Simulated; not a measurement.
# BC5: one candidate of a structure search

The task: take a trial cell of BC5 to zero force and stress.

Program: an electronic-structure code. Level of theory: DFT PBE, scalar-relativistic, plane waves, PAW. These are calculated values, not measurements.

### 1 Starting point

It takes space group F-43m (No. 216, cubic). Conventional cell: a = 6.694 Å, b = 6.694 Å, c = 6.694 Å, α = 90.00°, β = 90.00°, γ = 90.00°. Around B (site symmetry -43m) lie 16 C at 2.78 to 2.90 Å. Around C (site symmetry -43m) lie 12 C at 2.77 Å and 4 B at 2.90 Å. C (site symmetry 3m) has 6 C at 2.36 to 2.37 Å as nearest neighbours.

Structure file:

```
CELL_PARAMETERS angstrom
0.00000 3.34711 3.34711
3.34711 0.00000 3.34711
3.34711 3.34711 0.00000
ATOMIC_POSITIONS crystal
B 0.00000 0.00000 0.00000
C 0.25000 0.25000 0.25000
C 0.12616 0.62461 0.62461
C 0.62461 0.62461 0.62461
C 0.62461 0.62461 0.12616
C 0.62461 0.12616 0.62461
```

Recipe of the guess: species swapped into a database cell of Be5Pd (F-43m, No. 216), with C on the Be sites and B on the Pd sites. The dimensions are guesses.

### 2 The guess as it stands, on a coarse mesh

File input.yaml:

```yaml
crystal:
  lattice:
    - [0.0, 3.34710961, 3.34710961]
    - [3.34710961, 0.0, 3.34710961]
    - [3.34710961, 3.34710961, 0.0]
  atoms:
    - { symbol: B, position: [0.0, 0.0, 0.0] }
    - { symbol: C, position: [0.25, 0.25, 0.25] }
    - { symbol: C, position: [0.12615657, 0.62461448, 0.62461448] }
    - { symbol: C, position: [0.62461448, 0.62461448, 0.62461448] }
    - { symbol: C, position: [0.62461448, 0.62461448, 0.12615657] }
    - { symbol: C, position: [0.62461448, 0.12615657, 0.62461448] }
basis:
  ecutwfc: 420
kpoints:
  mp_grid: { grid: [4, 4, 4] }
hamiltonian:
  xc: pbe
scf:
  occupations: { method: gaussian, width: 0.1 }
  lower_state_search: "off"
output:
  forces: true
  stress: true
  eigenvalues: true
```

On the command line:

```console
$ dft run input.yaml --threads 1 --pin off --max-ram 2560MiB --backend cpu --events-out ev --progress --plain --runs-dir out
```

Log, cut to the lines that bear on the results:

```text
Warning: RAYON_NUM_THREADS=1 ignored (pool sized by the plan → 1); use --threads N
[...]
Pseudopotentials: kind: paw
Pseudopotential: B, paw, valence charge 3, recommended cutoff 420 eV (normal), B.paw
Pseudopotential: C, paw, valence charge 4, recommended cutoff 420 eV (normal), C.paw
Functional definition: PBE
[...]
Crystal: 6 atoms, lattice volume = 74.996 Å³
Basis set: ecut = 420 eV, 1459 PW (Γ), exchange–correlation on 64×64×64 points (8 copies of the dense FFT grid, shifted against one another)
Bands: 18, of which v1, the nominal top of the filled ones, is band 12 counted from 1 (11 counted from 0)
Symmetry: 24 space group operations
Space group: F-43m (ITA 216), of the structure as read, at distance tolerance 4.2e-5 Å
[...]
--- Forces (eV/Å), atoms counted from 1 ---
  atom   1  B      0.00000000     0.00000000     0.00000000
  atom   2  C     -0.00000000     0.00000000     0.00000000
  atom   3  C      0.00227106    -0.00227106    -0.00227106
  atom   4  C      0.00227106     0.00227106     0.00227106
  atom   5  C     -0.00227106    -0.00227106     0.00227106
  atom   6  C     -0.00227106     0.00227106    -0.00227106
[...]
--- Stress (GPa, compression-positive) ---
      -27.141804      -0.000000      -0.000000
       -0.000000     -27.141804       0.000000
       -0.000000       0.000000     -27.141804
  P = ⅓ Tr σ = -27.1418 GPa (-271.418 kbar)
--- Band table (eV; the first three rows and the last of 8) ---
  k-point 0: bands = ["-9.6355", "-4.1202", "-3.1765", "-3.1765", "-3.1765", "-1.7154", "0.1847", "0.1847", "0.1847", "0.7671", "2.4819", "2.4819", "3.3831", "3.3831", "3.3831", "7.2355", "7.2355", "7.2355"]
[...]
```

Wall time 0.9 s (1 thread of Arm Neoverse V2, shared host); peak memory 0.28 GiB.

Read-out: pressure -27.1 GPa, largest force 0.00 eV/Å, gap on this mesh none (metal). A cheap, loose relaxation comes first.

### 3 Spin check on a coarse mesh

File input.yaml:

```yaml
crystal:
  lattice:
    - [0.0, 3.34710961, 3.34710961]
    - [3.34710961, 0.0, 3.34710961]
    - [3.34710961, 3.34710961, 0.0]
  atoms:
    - { symbol: B, position: [0.0, 0.0, 0.0] }
    - { symbol: C, position: [0.25, 0.25, 0.25], spin: 1.0 }
    - { symbol: C, position: [0.12615657, 0.62461448, 0.62461448], spin: 1.0 }
    - { symbol: C, position: [0.62461448, 0.62461448, 0.62461448], spin: 1.0 }
    - { symbol: C, position: [0.62461448, 0.62461448, 0.12615657], spin: 1.0 }
    - { symbol: C, position: [0.62461448, 0.12615657, 0.62461448], spin: 1.0 }
basis:
  ecutwfc: 420
kpoints:
  mp_grid: { grid: [4, 4, 4] }
hamiltonian:
  xc: pbe
scf:
  occupations: { method: gaussian, width: 0.1 }
  lower_state_search: "off"
output:
  forces: true
  stress: true
  eigenvalues: true
  populations: true
magnetization:
  spin_polarized: true
```

On the command line:

```console
$ dft run input.yaml --threads 1 --pin off --max-ram 2560MiB --backend cpu --events-out ev --progress --plain --runs-dir out
```

Log, cut to the lines that bear on the results:

```text
[...]
SCF converged after 22 iterations
Magnetization: 0.0000 μB (11.5000 up, 11.5000 down)
Absolute magnetization: 0.0000 μB (∫|ρ↑−ρ↓|, with the PAW one-centre terms)
Spin contamination: 0.0000 ħ² per cell (⟨S²⟩ above its minimum at these occupations)
[...]
--- Löwdin populations: 6 sites ---
  site symbol       q [e]    m [muB]
     0      B      2.8671     0.0000
     1      C      3.9728     0.0000
     2      C      4.0243     0.0000
     3      C      4.0243     0.0000
     4      C      4.0243     0.0000
     5      C      4.0243     0.0000
  spilling = 0.002727 (of n_electrons = 23.000000)
```

Wall time 4.9 s (1 thread of Arm Neoverse V2, shared host); peak memory 0.29 GiB.

By site:

| atom | Löwdin electrons |
| --- | --- |
| B1 | 2.87 |
| C2 | 3.97 |
| C3 | 4.02 |
| C4 | 4.02 |
| C5 | 4.02 |
| C6 | 4.02 |

The same cell is solved with trial moments on C. The largest site moment that stays is 0.00 μB and the cell's total 0.00 μB. The workflow keeps spin only above 0.25 μB on a site, so the next run goes without spin.

(Part 1 of 4 ends here.)
